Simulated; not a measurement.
# CH₃ClO₂Si: a spread of methods and bases

Aim: run CH₃ClO₂Si under a spread of inputs, and see what each costs and gives.

Method: the settings change from run to run; program: unnamed code, Gaussian basis.

## Step 1: The molecule

The geometry comes from an earlier relaxation with PBE0-D4 in a triple-zeta def2 set; it is a stationary point, not always the lowest conformer.

SMILES `O[Si@@H]1O[C@@H]1Cl`, 8 atoms, charge 0, spin multiplicity 1.

Atoms are counted from 1 here; the program's logs count them from 0.

Bond lengths: O1–Si2 1.619 Å, O1–H6 0.962 Å, Si2–O3 1.659 Å, Si2–C4 1.802 Å, Si2–H7 1.467 Å, O3–C4 1.452 Å, C4–Cl5 1.775 Å, C4–H8 1.085 Å. Angles: Si2–O1–H6 117.0°, O1–Si2–O3 120.5°, O1–Si2–C4 122.1°, O1–Si2–H7 107.8°, O3–Si2–C4 49.4°, O3–Si2–H7 117.9°, C4–Si2–H7 127.1°, Si2–O3–C4 70.4°, Si2–C4–O3 60.2°, Si2–C4–Cl5 118.7°, Si2–C4–H8 130.6°, O3–C4–Cl5 113.4°, O3–C4–H8 113.4°, Cl5–C4–H8 108.6°.

## Step 2: r2SCAN/def2-SVPD

This run has coordinates scaled by 0.96.

The input, in.yaml:

```yaml
crystal:
  periodic: [false, false, false]
  atoms:
    - {symbol: O, position_ang: [0.015608, 1.106481, 1.426570]}
    - {symbol: Si, position_ang: [0.622625, 0.013165, 0.504285]}
    - {symbol: O, position_ang: [0.725359, 0.246681, -1.067388]}
    - {symbol: C, position_ang: [-0.271096, -0.690126, -0.799121]}
    - {symbol: Cl, position_ang: [-1.843063, -0.114785, -1.118869]}
    - {symbol: H, position_ang: [-0.762489, 1.512127, 1.139954]}
    - {symbol: H, position_ang: [1.739265, -0.536727, 1.164114]}
    - {symbol: H, position_ang: [-0.137792, -1.591538, -1.303209]}
basis:
  gaussian: {orbitals: def2-SVPD}
hamiltonian: {xc: {name: r2SCAN}}
```

Launch:

```console
> dft run in.yaml --threads 2 --pin off --events-out ev --progress --plain --max-ram 4352MiB
```

The log of the run:

```text
Functional definition: r2SCAN
  name "r2SCAN"
  cite "Furness, Kaplan, Ning, Perdew & Sun, J. Phys. Chem. Lett. 11, 8208 (2020) doi:10.1021/acs.jpclett.0c02405"
  cite "Furness, Kaplan, Ning, Perdew & Sun, J. Phys. Chem. Lett. 11, 9248 (2020) doi:10.1021/acs.jpclett.0c03077"
  parent r2scan
  parameter k0 = 0.174
  parameter k1 = 0.065
  parameter a1 = 4.9479
  exchange = r2scan_x(k0 = k0, k1 = k1, a1 = a1)
  correlation = r2scan_c
1235 factors; their error is unknown
mean field evaluation 1: about -25556.3299 eV, gradient 7.4e1 eV
mean field evaluation 2: about -25527.9419 eV, gradient 1.4e2 eV
mean field evaluation 4: about -25566.0957 eV, gradient 1.2e1 eV
mean field evaluation 8: about -25566.3390 eV, gradient 2.2e-1 eV
mean field evaluation 16: about -25566.2860 eV, gradient 9.9e-5 eV
mean field -25566.28599198 eV, -939.5436807543 hartree, gradient 3.1e-5 eV, S^2 0.000000; 0 other end points of the search recorded, 0 dependent functions left out
reference -25566.28600826 eV, -939.5436813523 hartree; 28, 28 occupied and 113, 113 virtual orbitals, 1235 factors
Total energy: -25566.28600826 eV, -939.5436813523 hartree
```

Wall time 5.5 s (2 threads of Arm Neoverse V1, shared host).

## Step 3: SPW92/def2-SVPD

Options: finite nuclei, high accuracy.

The input, in.yaml:

```yaml
crystal:
  periodic: [false, false, false]
  atoms:
    - {symbol: O, position_ang: [0.016258, 1.152585, 1.486011]}
    - {symbol: Si, position_ang: [0.648567, 0.013714, 0.525297]}
    - {symbol: O, position_ang: [0.755582, 0.256959, -1.111863]}
    - {symbol: C, position_ang: [-0.282392, -0.718881, -0.832418]}
    - {symbol: Cl, position_ang: [-1.919857, -0.119567, -1.165488]}
    - {symbol: H, position_ang: [-0.794259, 1.575133, 1.187452]}
    - {symbol: H, position_ang: [1.811734, -0.559090, 1.212619]}
    - {symbol: H, position_ang: [-0.143534, -1.657852, -1.357509]}
basis:
  gaussian: {orbitals: def2-SVPD, nuclear_model: gaussian}
hamiltonian: {xc: {name: SPW92}}
accuracy: high
output: {forces: true}
```

Launched as before.

The log of the run:

```text
Functional definition: SPW92
  name "SPW92"
  cite "Dirac, Proc. Camb. Phil. Soc. 26, 376 (1930) doi:10.1017/S0305004100016108"
  cite "Slater, Phys. Rev. 81, 385 (1951) doi:10.1103/PhysRev.81.385"
  cite "Perdew & Wang, Phys. Rev. B 45, 13244 (1992) doi:10.1103/PhysRevB.45.13244"
  exchange = slater_x
  correlation = pw_c
2744 factors; integrals over basis functions are off by at most 3.6e-9 eV
mean field evaluation 1: about -25448.6525 eV, gradient 7.8e1 eV
mean field evaluation 2: about -25384.9207 eV, gradient 1.9e2 eV
mean field evaluation 4: about -25459.4618 eV, gradient 2.2e1 eV
mean field evaluation 8: about -25460.3422 eV, gradient 5.4e-1 eV
mean field evaluation 16: about -25460.3377 eV, gradient 1.3e-4 eV
mean field -25460.33765249 eV, -935.6501510923 hartree, gradient 6.6e-8 eV, S^2 0.000000; 0 other end points of the search recorded, 0 dependent functions left out
the calculation of the forces begins
reference -25460.33765658 eV, -935.6501512424 hartree; 28, 28 occupied and 113, 113 virtual orbitals, 2744 factors
Total energy: -25460.33765658 eV, -935.6501512424 hartree
Atom 0 at     0.016258     1.152585     1.486011 Å, force     0.262329     0.253692     0.624869 eV/Å
Atom 1 at     0.648567     0.013714     0.525297 Å, force     0.246321    -0.575436     0.727537 eV/Å
Atom 2 at     0.755582     0.256959    -1.111863 Å, force    -0.140580    -0.038171    -0.965848 eV/Å
Atom 3 at    -0.282392    -0.718881    -0.832418 Å, force     0.052940     0.631513    -0.066977 eV/Å
Atom 4 at    -1.919857    -0.119567    -1.165488 Å, force    -0.069120     0.065937     0.042040 eV/Å
Atom 5 at    -0.794259     1.575133     1.187452 Å, force    -0.682756     0.384419    -0.178063 eV/Å
Atom 6 at     1.811734    -0.559090     1.212619 Å, force     0.262817    -0.097589     0.137769 eV/Å
Atom 7 at    -0.143534    -1.657852    -1.357509 Å, force     0.068049    -0.624365    -0.321327 eV/Å
Dipole moment:     0.070346    -0.145617     0.274657 e Å
```

It took 8 s on 2 threads of Arm Neoverse V1, shared host; peak memory 0.48 GiB.

Largest force 0.977 eV/Å, dipole 1.53 D.

## Step 4: B3LYP/cc-pVTZ

Options: charge +1, multiplicity 2, atoms shaken by 0.15 Å, D3(BJ) with three-body dispersion, relativity set to none.

The input, in.yaml:

```yaml
crystal:
  periodic: [false, false, false]
  atoms:
    - {symbol: O, position_ang: [-0.066756, 0.991312, 1.270188]}
    - {symbol: Si, position_ang: [0.701078, 0.216378, 0.505837]}
    - {symbol: O, position_ang: [0.853909, 0.684746, -0.982085]}
    - {symbol: C, position_ang: [-0.293544, -0.989187, -0.837647]}
    - {symbol: Cl, position_ang: [-2.089304, -0.168615, -1.063878]}
    - {symbol: H, position_ang: [-0.674116, 1.626709, 1.267224]}
    - {symbol: H, position_ang: [1.973671, -0.330728, 1.364868]}
    - {symbol: H, position_ang: [-0.255654, -1.619300, -1.277926]}
basis:
  gaussian: {orbitals: cc-pVTZ}
total_charge: 1
magnetization: {spin_polarized: true, initial_magnetization: 1}
hamiltonian: {xc: {name: B3LYP}, dispersion: d3bjatm, pseudopotentials: {relativity: none}}
output: {forces: true}
```

Launched as before.

The log of the run:

```text
Functional definition: B3LYP
  name "B3LYP"
  cite "Stephens, Devlin, Chabalowski & Frisch, J. Phys. Chem. 98, 11623 (1994) doi:10.1021/j100096a001"
  cite "Becke, Phys. Rev. A 38, 3098 (1988) doi:10.1103/PhysRevA.38.3098"
  cite "Lee, Yang & Parr, Phys. Rev. B 37, 785 (1988) doi:10.1103/PhysRevB.37.785"
  cite "Vosko, Wilk & Nusair, Can. J. Phys. 58, 1200 (1980) doi:10.1139/p80-159"
  parameter a0 = 0.2
  parameter ax = 0.72
  parameter ac = 0.81
  exchange = (1 - a0 - ax)*slater_x + ax*b88_x + a0*exact_x
  correlation = (1 - ac)*vwn_rpa_c + ac*lyp_c
1250 factors; their error is unknown
mean field evaluation 1: about -25525.7709 eV, gradient 1.0e2 eV
mean field evaluation 2: about -25175.2264 eV, gradient 2.3e2 eV
mean field evaluation 4: about -25417.4659 eV, gradient 1.4e2 eV
mean field evaluation 8: about -25566.6963 eV, gradient 3.4e0 eV
mean field evaluation 16: about -25566.8636 eV, gradient 8.3e-2 eV
mean field evaluation 32: about -25566.8638 eV, gradient 3.6e-5 eV
mean field -25566.86384132 eV, -939.5649163257 hartree, gradient 3.6e-5 eV, S^2 0.785267; 2 other end points of the search recorded, 0 dependent functions left out
the calculation of the forces begins
reference -25566.86408544 eV, -939.5649252971 hartree; 28, 27 occupied and 172, 173 virtual orbitals, 1250 factors
Total energy: -25567.21708131 eV, -939.5778976561 hartree
Atom 0 at    -0.066756     0.991312     1.270188 Å, force    -9.094831     8.506570    12.449198 eV/Å
Atom 1 at     0.701078     0.216378     0.505837 Å, force    13.965399   -12.949863    -8.516003 eV/Å
Atom 2 at     0.853909     0.684746    -0.982085 Å, force    -0.304382    -1.623251    -3.257356 eV/Å
Atom 3 at    -0.293544    -0.989187    -0.837647 Å, force    -5.029441    28.461580    17.419090 eV/Å
Atom 4 at    -2.089304    -0.168615    -1.063878 Å, force     3.831202    -2.066738     0.401783 eV/Å
Atom 5 at    -0.674116     1.626709     1.267224 Å, force    -3.871122     3.957814     0.474379 eV/Å
Atom 6 at     1.973671    -0.330728     1.364868 Å, force    -1.689038     0.164581    -1.372173 eV/Å
Atom 7 at    -0.255654    -1.619300    -1.277926 Å, force     2.192212   -24.450692   -17.598918 eV/Å
Dipole moment:     0.024886    -0.267605     0.322906 e Å
```

Run time: 16 s. Hardware: 2 threads of Arm Neoverse V1, shared host; peak memory 0.65 GiB.

Largest force 33.746 eV/Å, ⟨S²⟩ 0.785.

## Step 5: PBE0/STO-3G

This run has D4 dispersion.

The input, in.yaml:

```yaml
crystal:
  periodic: [false, false, false]
  atoms:
    - {symbol: O, position_ang: [0.016258, 1.152585, 1.486011]}
    - {symbol: Si, position_ang: [0.648567, 0.013714, 0.525297]}
    - {symbol: O, position_ang: [0.755582, 0.256959, -1.111863]}
    - {symbol: C, position_ang: [-0.282392, -0.718881, -0.832418]}
    - {symbol: Cl, position_ang: [-1.919857, -0.119567, -1.165488]}
    - {symbol: H, position_ang: [-0.794259, 1.575133, 1.187452]}
    - {symbol: H, position_ang: [1.811734, -0.559090, 1.212619]}
    - {symbol: H, position_ang: [-0.143534, -1.657852, -1.357509]}
basis:
  gaussian: {orbitals: STO-3G}
hamiltonian: {xc: {name: PBE0}, dispersion: d4}
output: {forces: true}
```

Launched as before.

The log of the run:

```text
Functional definition: PBE0
  name "PBE0"
  cite "Adamo & Barone, J. Chem. Phys. 110, 6158 (1999) doi:10.1063/1.478522"
  cite "Perdew, Burke & Ernzerhof, Phys. Rev. Lett. 77, 3865 (1996) doi:10.1103/PhysRevLett.77.3865"
  parent pbe
  parameter a = 0.25
  parameter kappa = 0.804
  parameter beta = 0.06672455060314922
  exchange = (1 - a)*pbe_x(kappa = kappa, mu = beta*pi^2/3) + a*exact_x
  correlation = pbe_c(beta = beta)
455 factors; integrals over basis functions are off by at most 3.1e-5 eV
mean field evaluation 1: about -25266.8212 eV, gradient 3.2e1 eV
mean field evaluation 2: about -25264.5967 eV, gradient 4.5e1 eV
mean field evaluation 4: about -25270.1861 eV, gradient 1.6e0 eV
mean field evaluation 8: about -25270.1945 eV, gradient 2.0e-2 eV
mean field -25270.19450178 eV, -928.6625191874 hartree, gradient 1.7e-5 eV, S^2 0.000000; 0 other end points of the search recorded, 0 dependent functions left out
the calculation of the forces begins
reference -25270.19451680 eV, -928.6625197393 hartree; 28, 28 occupied and 8, 8 virtual orbitals, 455 factors
Total energy: -25270.35779202 eV, -928.6685199931 hartree
Atom 0 at     0.016258     1.152585     1.486011 Å, force     1.853745     0.185535     2.423834 eV/Å
Atom 1 at     0.648567     0.013714     0.525297 Å, force     0.901100    -1.630018     1.602992 eV/Å
Atom 2 at     0.755582     0.256959    -1.111863 Å, force     0.806792     1.006190    -2.440755 eV/Å
Atom 3 at    -0.282392    -0.718881    -0.832418 Å, force     1.457163    -0.361210     0.659751 eV/Å
Atom 4 at    -1.919857    -0.119567    -1.165488 Å, force    -2.249249     0.613938    -0.443432 eV/Å
Atom 5 at    -0.794259     1.575133     1.187452 Å, force    -2.194784     0.825642    -1.300879 eV/Å
Atom 6 at     1.811734    -0.559090     1.212619 Å, force    -0.565847     0.197537    -0.279165 eV/Å
Atom 7 at    -0.143534    -1.657852    -1.357509 Å, force    -0.008920    -0.837614    -0.222346 eV/Å
Dipole moment:     0.299450    -0.098681     0.388132 e Å
```

Run time: 0.9 s. Hardware: 2 threads of Arm Neoverse V1, shared host.

Largest force 3.057 eV/Å, dipole 2.40 D.

## Step 6: B2GP-PLYP/6-31G

Changes to in.yaml since step 5:

```diff
@@ -12,4 +12,4 @@
 basis:
-  gaussian: {orbitals: STO-3G}
-hamiltonian: {xc: {name: PBE0}, dispersion: d4}
+  gaussian: {orbitals: 6-31G}
+hamiltonian: {xc: {name: B2GP-PLYP}}
 output: {forces: true}
```

Same command.

The log of the run:

```text
Functional definition: B2GP-PLYP
  name "B2GP-PLYP"
  cite "Karton, Tarnopolsky, Lamère, Schatz & Martin, J. Phys. Chem. A 112, 12868 (2008) doi:10.1021/jp801805p"
  cite "Becke, Phys. Rev. A 38, 3098 (1988) doi:10.1103/PhysRevA.38.3098"
  cite "Lee, Yang & Parr, Phys. Rev. B 37, 785 (1988) doi:10.1103/PhysRevB.37.785"
  parameter a = 0.65
  parameter c = 0.36
  exchange = (1 - a)*b88_x + a*exact_x
  correlation = (1 - c)*lyp_c + c*(mp2_os + mp2_ss)
654 factors; integrals over basis functions are off by at most 2.5e-4 eV
mean field evaluation 1: about -25546.2908 eV, gradient 4.8e1 eV
mean field evaluation 2: about -25546.2915 eV, gradient 4.8e1 eV
mean field evaluation 4: about -25550.7269 eV, gradient 3.6e0 eV
mean field evaluation 8: about -25550.7590 eV, gradient 3.8e-1 eV
mean field evaluation 16: about -25550.7596 eV, gradient 2.0e-5 eV
mean field -25550.75958311 eV, -938.9730957524 hartree, gradient 4.8e-6 eV, S^2 0.000000; 0 other end points of the search recorded, 0 dependent functions left out
13 core orbitals not correlated: weight in the atoms' cores, before any rotation towards them, 1.000 or more for the frozen orbitals, at most 0.000 for the correlated occupied ones
reference -25550.75968938 eV, -938.9730996577 hartree; 15, 15 occupied and 31, 31 virtual orbitals, 654 factors
second order -14.11743074 eV of doubles, -0.00000000 eV of singles
the calculation of the forces begins
Total energy: -25555.84196445 eV, -939.1598698215 hartree
Atom 0 at     0.016258     1.152585     1.486011 Å, force    -1.157536     1.620428     1.218873 eV/Å
Atom 1 at     0.648567     0.013714     0.525297 Å, force     2.173255    -2.317611     2.738946 eV/Å
Atom 2 at     0.755582     0.256959    -1.111863 Å, force     1.452344     1.619802    -3.743339 eV/Å
Atom 3 at    -0.282392    -0.718881    -0.832418 Å, force    -0.255753    -2.162649    -0.594225 eV/Å
Atom 4 at    -1.919857    -0.119567    -1.165488 Å, force    -1.821716     0.570060    -0.354590 eV/Å
Atom 5 at    -0.794259     1.575133     1.187452 Å, force    -0.509415     0.674373     0.402706 eV/Å
Atom 6 at     1.811734    -0.559090     1.212619 Å, force     0.091464    -0.080179     0.083220 eV/Å
Atom 7 at    -0.143534    -1.657852    -1.357509 Å, force     0.027356     0.075776     0.248410 eV/Å
Dipole moment:     0.021793    -0.290337     0.315045 e Å
```

Wall time 3.5 s (2 threads of Arm Neoverse V1, shared host).

Largest force 4.330 eV/Å, dipole 2.06 D.

[end of part 1 of 2]
